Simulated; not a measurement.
**Hf3N2: how settings move the results**

This session on Hf3N2 sets out to sweep the SCF method.

Computed with an electronic-structure code (DFT PBEsol, scalar-relativistic, plane waves, PAW, unless a step's input says otherwise).

2 further runs of the same task are left out: 2 that didn't finish. Runs told in other sessions of the task aren't counted.

## 1. The starting structure

It takes space group R-3m (No. 166, trigonal). The conventional cell has a = 3.199 Å, b = 3.199 Å, c = 23.265 Å, α = 90.00°, β = 90.00°, γ = 120.00°. Around Hf (site symmetry 3m) lie 3 N at 2.29 Å. Hf (site symmetry -3m) is surrounded by 6 N at 2.24 Å. N (site symmetry 3m) has 6 Hf at 2.24 to 2.29 Å in its first shell of neighbours.

Coordinates:

```cif
data_structure
_symmetry_space_group_name_H-M 'R-3m:H'
_symmetry_Int_Tables_number 166
_cell_length_a 3.1989
_cell_length_b 3.1989
_cell_length_c 23.2645
_cell_angle_alpha 90.000
_cell_angle_beta 90.000
_cell_angle_gamma 120.000
_cell_volume 206.16
loop_
_atom_site_label
_atom_site_type_symbol
_atom_site_symmetry_multiplicity
_atom_site_Wyckoff_symbol
_atom_site_fract_x
_atom_site_fract_y
_atom_site_fract_z
_atom_site_occupancy
Hf1 Hf 6 c 0.00000 0.00000 0.77942 1
Hf2 Hf 3 a 0.00000 0.00000 0.00000 1
N1 N 6 c 0.66667 0.33333 0.94525 1
```

The structure comes from the Materials Project (structure only); it is used as listed.

## 2. The base input

The input, input.yaml:

```yaml
crystal:
  lattice:
    - [1.5994260774, 0.9234290764, 7.7548432223]
    - [-1.5994260774, 0.9234290764, 7.7548432223]
    - [0.0, -1.8468581527, 7.7548432223]
  atoms:
    - { symbol: Hf, position: [0.77941866, 0.77941866, 0.77941866] }
    - { symbol: Hf, position: [0.22058134, 0.22058134, 0.22058134] }
    - { symbol: Hf, position: [0.0, 0.0, 0.0] }
    - { symbol: "N", position: [0.61191553, 0.61191553, 0.61191553] }
    - { symbol: "N", position: [0.38808447, 0.38808447, 0.38808447] }
basis:
  ecutwfc: 420
kpoints:
  mp_grid: { grid: [12, 12, 12] }
hamiltonian:
  xc: pbesol
scf:
  occupations: { method: gaussian, width: 0.1 }
output:
  forces: true
  stress: true
  eigenvalues: true
  populations: true
```


## 3. SCF method: broyden

Edit input.yaml of step 2 so:

```diff
@@ -19,2 +19,6 @@
   occupations: { method: gaussian, width: 0.1 }
+  mixing: { algorithm: broyden }
+  max_iter: 120
+  lower_state_search: "off"
+  initial_density: { chi_scale: 0, normalization: atom }
 output:
@@ -23,2 +27 @@
   eigenvalues: true
-  populations: true
```

Command:

```bash
$ dft run input.yaml --threads 1 --pin off --max-ram 2560MiB --backend cpu --events-out ev --progress --plain --runs-dir out
```

What it wrote (excerpt; [...] marks lines left out):

```text
Warning: RAYON_NUM_THREADS=1 ignored (pool sized by the plan → 1); use --threads N
[...]
Pseudopotentials: kind: paw
Pseudopotential: Hf, paw, valence charge 26, recommended cutoff 420 eV (normal), Hf.paw
Pseudopotential: N, paw, valence charge 5, recommended cutoff 420 eV (normal), N.paw
Functional definition: PBEsol
[...]
Crystal: 5 atoms, lattice volume = 68.721 Å³
Basis set: ecut = 420 eV, 1351 PW (Γ), FFT grids on a1−a3, a2−a3, a3, exchange–correlation on 48×48×108 points (8 copies of the dense FFT grid, shifted against one another)
Bands: 53, of which v1, the nominal top of the filled ones, is band 44 counted from 1 (43 counted from 0)
Symmetry: 12 space group operations
Space group: R-3m (ITA 166), of the structure as read, at distance tolerance 4.1e-5 Å
k-points: 189 of 1728
[...]
SCF iter   1: F=—  HF=-47562.346904 eV  |F-HF|=—  |Δ(HF+E_count)|=         —  Δρ=1.20e-1  dr2=1.32e1  ethr=3.10e-3  ⟨swp⟩=4.2  Hψ=28573  notcnv=0  defer=46
[...]
SCF iter  13: F=-47558.875714 eV  HF=-47558.875714 eV  |F-HF|=5.81e-8  |Δ(HF+E_count)|=   3.73e-9  Δρ=8.44e-6  dr2=3.74e-8  ethr=1.14e-10  ⟨swp⟩=12.2  Hψ=51312  notcnv=0
[...]
SCF converged after 13 iterations
Stability not checked: this state was not tested for a lower state beside it, because the mixer in use, unlike msr1, does not test its closes by its own steps (another_mixer; see scf.mixing.algorithm and scf.lower_state_search)
Free energy (F): -47558.875714 eV
[...]
E sigma→0 (E₀):  -47558.872373 eV
Entropy (-TS):   -0.006681 eV (-1.336 meV/atom)
Fermi energy:    21.808856 eV
[...]
--- Forces (eV/Å), atoms counted from 1 ---
  atom   1  Hf     0.00000000    -0.00000000    -0.23360322
  atom   2  Hf    -0.00000000     0.00000000     0.23360322
  atom   3  Hf     0.00000000     0.00000000     0.00000000
  atom   4  N      0.00000000    -0.00000000    -0.22825927
  atom   5  N      0.00000000     0.00000000     0.22825927
[...]
--- Stress (GPa, compression-positive) ---
       -1.910937       0.000000      -0.000000
        0.000000      -1.910937      -0.000000
       -0.000000      -0.000000      -2.691649
  P = ⅓ Tr σ = -2.1712 GPa (-21.712 kbar)
--- Band table (eV; the first three rows and the last of 189) ---
[...]
```

It took 29 s on 1 thread of Oxide Virtual Turin-like (Zen 5), shared host; peak memory 0.7 GiB.

Result: -9511.7745 eV/atom at zero smearing, pressure -2.17 GPa, largest force 0.234 eV/Å and no gap on the mesh.

## 4. SCF method: msr1

Edit input.yaml of step 3 so:

```diff
@@ -19,3 +19,3 @@
   occupations: { method: gaussian, width: 0.1 }
-  mixing: { algorithm: broyden }
+  mixing: { algorithm: msr1 }
   max_iter: 120
```

Command:

```bash
$ dft run input.yaml --threads 1 --pin off --max-ram 2560MiB --backend cpu --events-out ev --progress --plain --runs-dir out
```

What it wrote (excerpt; [...] marks lines left out):

```text
Warning: RAYON_NUM_THREADS=1 ignored (pool sized by the plan → 1); use --threads N
[...]
Pseudopotentials: kind: paw
Pseudopotential: Hf, paw, valence charge 26, recommended cutoff 420 eV (normal), Hf.paw
Pseudopotential: N, paw, valence charge 5, recommended cutoff 420 eV (normal), N.paw
Functional definition: PBEsol
[...]
Crystal: 5 atoms, lattice volume = 68.721 Å³
Basis set: ecut = 420 eV, 1351 PW (Γ), FFT grids on a1−a3, a2−a3, a3, exchange–correlation on 48×48×108 points (8 copies of the dense FFT grid, shifted against one another)
Bands: 53, of which v1, the nominal top of the filled ones, is band 44 counted from 1 (43 counted from 0)
Symmetry: 12 space group operations
Space group: R-3m (ITA 166), of the structure as read, at distance tolerance 4.1e-5 Å
k-points: 189 of 1728
[...]
SCF iter   1: F=—  HF=-47562.346870 eV  |F-HF|=—  |Δ(HF+E_count)|=         —  Δρ=1.20e-1  dr2=1.32e1  ethr=3.10e-3  ⟨swp⟩=4.2  Hψ=28573  notcnv=0  defer=46
[...]
SCF iter  11: F=-47558.875714 eV  HF=-47558.875714 eV  |F-HF|=1.49e-8  |Δ(HF+E_count)|=   6.12e-8  Δρ=4.62e-6  dr2=1.45e-8  ethr=1.14e-10  ⟨swp⟩=12.2  Hψ=51388  notcnv=0
[...]
SCF converged after 11 iterations
Free energy (F): -47558.875714 eV
[...]
E sigma→0 (E₀):  -47558.872373 eV
Entropy (-TS):   -0.006681 eV (-1.336 meV/atom)
Fermi energy:    21.808838 eV
[...]
--- Forces (eV/Å), atoms counted from 1 ---
  atom   1  Hf     0.00000000    -0.00000000    -0.23359119
  atom   2  Hf    -0.00000000     0.00000000     0.23359119
  atom   3  Hf    -0.00000000     0.00000000    -0.00000000
  atom   4  N      0.00000000    -0.00000000    -0.22824444
  atom   5  N      0.00000000     0.00000000     0.22824444
[...]
--- Stress (GPa, compression-positive) ---
       -1.911250       0.000000      -0.000000
        0.000000      -1.911250      -0.000000
       -0.000000      -0.000000      -2.691894
  P = ⅓ Tr σ = -2.1715 GPa (-21.715 kbar)
--- Band table (eV; the first three rows and the last of 189) ---
[...]
```

It took 30 s on 1 thread of Oxide Virtual Turin-like (Zen 5), shared host; peak memory 0.7 GiB.

This run gives -9511.7745 eV/atom at zero smearing, pressure -2.17 GPa, largest force 0.234 eV/Å and no gap on the mesh.

## 5. SCF method: direct-min

Edit input.yaml of step 4 so:

```diff
@@ -19,6 +19,3 @@
   occupations: { method: gaussian, width: 0.1 }
-  mixing: { algorithm: msr1 }
-  max_iter: 120
-  lower_state_search: "off"
-  initial_density: { chi_scale: 0, normalization: atom }
+  algorithm: direct_min
 output:
```

Command:

```bash
$ dft run input.yaml --threads 1 --pin off --max-ram 2560MiB --backend cpu --events-out ev --progress --plain --runs-dir out
```

What it wrote (excerpt; [...] marks lines left out):

```text
Warning: RAYON_NUM_THREADS=1 ignored (pool sized by the plan → 1); use --threads N
[...]
Pseudopotentials: kind: paw
Pseudopotential: Hf, paw, valence charge 26, recommended cutoff 420 eV (normal), Hf.paw
Pseudopotential: N, paw, valence charge 5, recommended cutoff 420 eV (normal), N.paw
Functional definition: PBEsol
[...]
Crystal: 5 atoms, lattice volume = 68.721 Å³
Basis set: ecut = 420 eV, 1351 PW (Γ), FFT grids on a1−a3, a2−a3, a3, exchange–correlation on 48×48×108 points (8 copies of the dense FFT grid, shifted against one another)
Bands: 53, of which v1, the nominal top of the filled ones, is band 44 counted from 1 (43 counted from 0)
Symmetry: 12 space group operations
Space group: R-3m (ITA 166), of the structure as read, at distance tolerance 4.1e-5 Å
k-points: 189 of 1728
[...]
SCF converged after 7 iterations
Stability not checked: this state was not tested for a lower state beside it, because a direct minimisation reached the state, and no test of it is asked (direct_minimisation; see scf.lower_state_search)
Free energy (F): -47558.875714 eV
[...]
E sigma→0 (E₀):  -47558.872373 eV
Entropy (-TS):   -0.006681 eV (-1.336 meV/atom)
Fermi energy:    21.808812 eV
[...]
--- Forces (eV/Å), atoms counted from 1 ---
  atom   1  Hf     0.00000000    -0.00000000    -0.23349932
  atom   2  Hf    -0.00000000     0.00000000     0.23349932
  atom   3  Hf    -0.00000000     0.00000000     0.00000000
  atom   4  N      0.00000000    -0.00000000    -0.22823181
  atom   5  N      0.00000000     0.00000000     0.22823181
[...]
--- Stress (GPa, compression-positive) ---
       -1.911133       0.000000      -0.000000
        0.000000      -1.911133      -0.000000
       -0.000000      -0.000000      -2.691876
  P = ⅓ Tr σ = -2.1714 GPa (-21.714 kbar)
--- Band table (eV; the first three rows and the last of 189) ---
[...]
```

Run time: 1.8 min. Hardware: 1 thread of Oxide Virtual Turin-like (Zen 5), shared host; peak memory 2 GiB.

This run gives -9511.7745 eV/atom at zero smearing, pressure -2.17 GPa, largest force 0.233 eV/Å and no gap on the mesh.

## 6. SCF method: davidson

Edit input.yaml of step 5 so:

```diff
@@ -19,3 +19,3 @@
   occupations: { method: gaussian, width: 0.1 }
-  algorithm: direct_min
+  eigensolver: { kind: davidson }
 output:
```

Command:

```bash
$ dft run input.yaml --threads 1 --pin off --max-ram 2560MiB --backend cpu --events-out ev --progress --plain --runs-dir out
```

What it wrote (excerpt; [...] marks lines left out):

```text
Warning: RAYON_NUM_THREADS=1 ignored (pool sized by the plan → 1); use --threads N
[...]
Pseudopotentials: kind: paw
Pseudopotential: Hf, paw, valence charge 26, recommended cutoff 420 eV (normal), Hf.paw
Pseudopotential: N, paw, valence charge 5, recommended cutoff 420 eV (normal), N.paw
Functional definition: PBEsol
[...]
Crystal: 5 atoms, lattice volume = 68.721 Å³
Basis set: ecut = 420 eV, 1351 PW (Γ), FFT grids on a1−a3, a2−a3, a3, exchange–correlation on 48×48×108 points (8 copies of the dense FFT grid, shifted against one another)
Bands: 53, of which v1, the nominal top of the filled ones, is band 44 counted from 1 (43 counted from 0)
Symmetry: 12 space group operations
Space group: R-3m (ITA 166), of the structure as read, at distance tolerance 4.1e-5 Å
k-points: 189 of 1728
[...]
the search or the solves at the SCF's close seem to have found levels that the self-consistency loop had missed (the run counts 2). By its estimate they hold under 1e-12 electrons; where the run keeps them, the occupations were computed again with them
[...]
SCF converged after 10 iterations
Free energy (F): -47558.875714 eV
[...]
E sigma→0 (E₀):  -47558.872373 eV
Entropy (-TS):   -0.006681 eV (-1.336 meV/atom)
Fermi energy:    21.808832 eV
[...]
--- Forces (eV/Å), atoms counted from 1 ---
  atom   1  Hf     0.00000000    -0.00000000    -0.23357343
  atom   2  Hf     0.00000000     0.00000000     0.23357343
  atom   3  Hf    -0.00000000     0.00000000    -0.00000000
  atom   4  N     -0.00000000    -0.00000000    -0.22824310
  atom   5  N      0.00000000     0.00000000     0.22824310
[...]
--- Stress (GPa, compression-positive) ---
       -1.911193       0.000000      -0.000000
        0.000000      -1.911193      -0.000000
       -0.000000      -0.000000      -2.691842
  P = ⅓ Tr σ = -2.1714 GPa (-21.714 kbar)
--- Band table (eV; the first three rows and the last of 189) ---
[...]
```

Run time: 33 s. Hardware: 1 thread of Oxide Virtual Turin-like (Zen 5), shared host; peak memory 0.68 GiB.

This run gives -9511.7745 eV/atom at zero smearing, pressure -2.17 GPa, largest force 0.234 eV/Å and no gap on the mesh.

## 7. The sweep of the SCF method side by side

Broyden and MSR1 are mixers and start from plain atomic densities here; direct minimisation and the Davidson eigensolver start from the program's default start, so the two pairs are not like for like.

```csv
SCF method,converged,SCF cycles,energy above the lowest (meV/atom),CPU time
broyden,yes,13,0.00,29 s
msr1,yes,11,0.00,30 s
direct-min,yes,7,0.00,1.8 min
davidson,yes,10,0.00,33 s
```

Times: CPU seconds on a shared machine, a rough guide.

Residual dr2 (eV) at cycles 1, 3, 5 and 9:

```csv
SCF method,1,3,5,9
broyden,1.3e+01,3.9e-01,8.9e-03,4.8e-05
msr1,1.3e+01,3.6e-01,5.2e-03,1.9e-06
direct-min,3.7e-01,1.6e-03,6.3e-07,done
davidson,3.7e-01,1.4e-02,2.9e-04,1.7e-07
```

## 8. What came out

```
                 quantity              value
fewest cycles, SCF method  7 with direct-min
```

**Reading.** Cycles by SCF method: 7 for direct-min, up to 13 for broyden. Cycles differ in cost: the least time, 29 s, goes to broyden, and the two pairs had different starts. All converged runs end on the same energy: here the setting changes the path, not the answer. Spin-orbit coupling is left out for Hf.
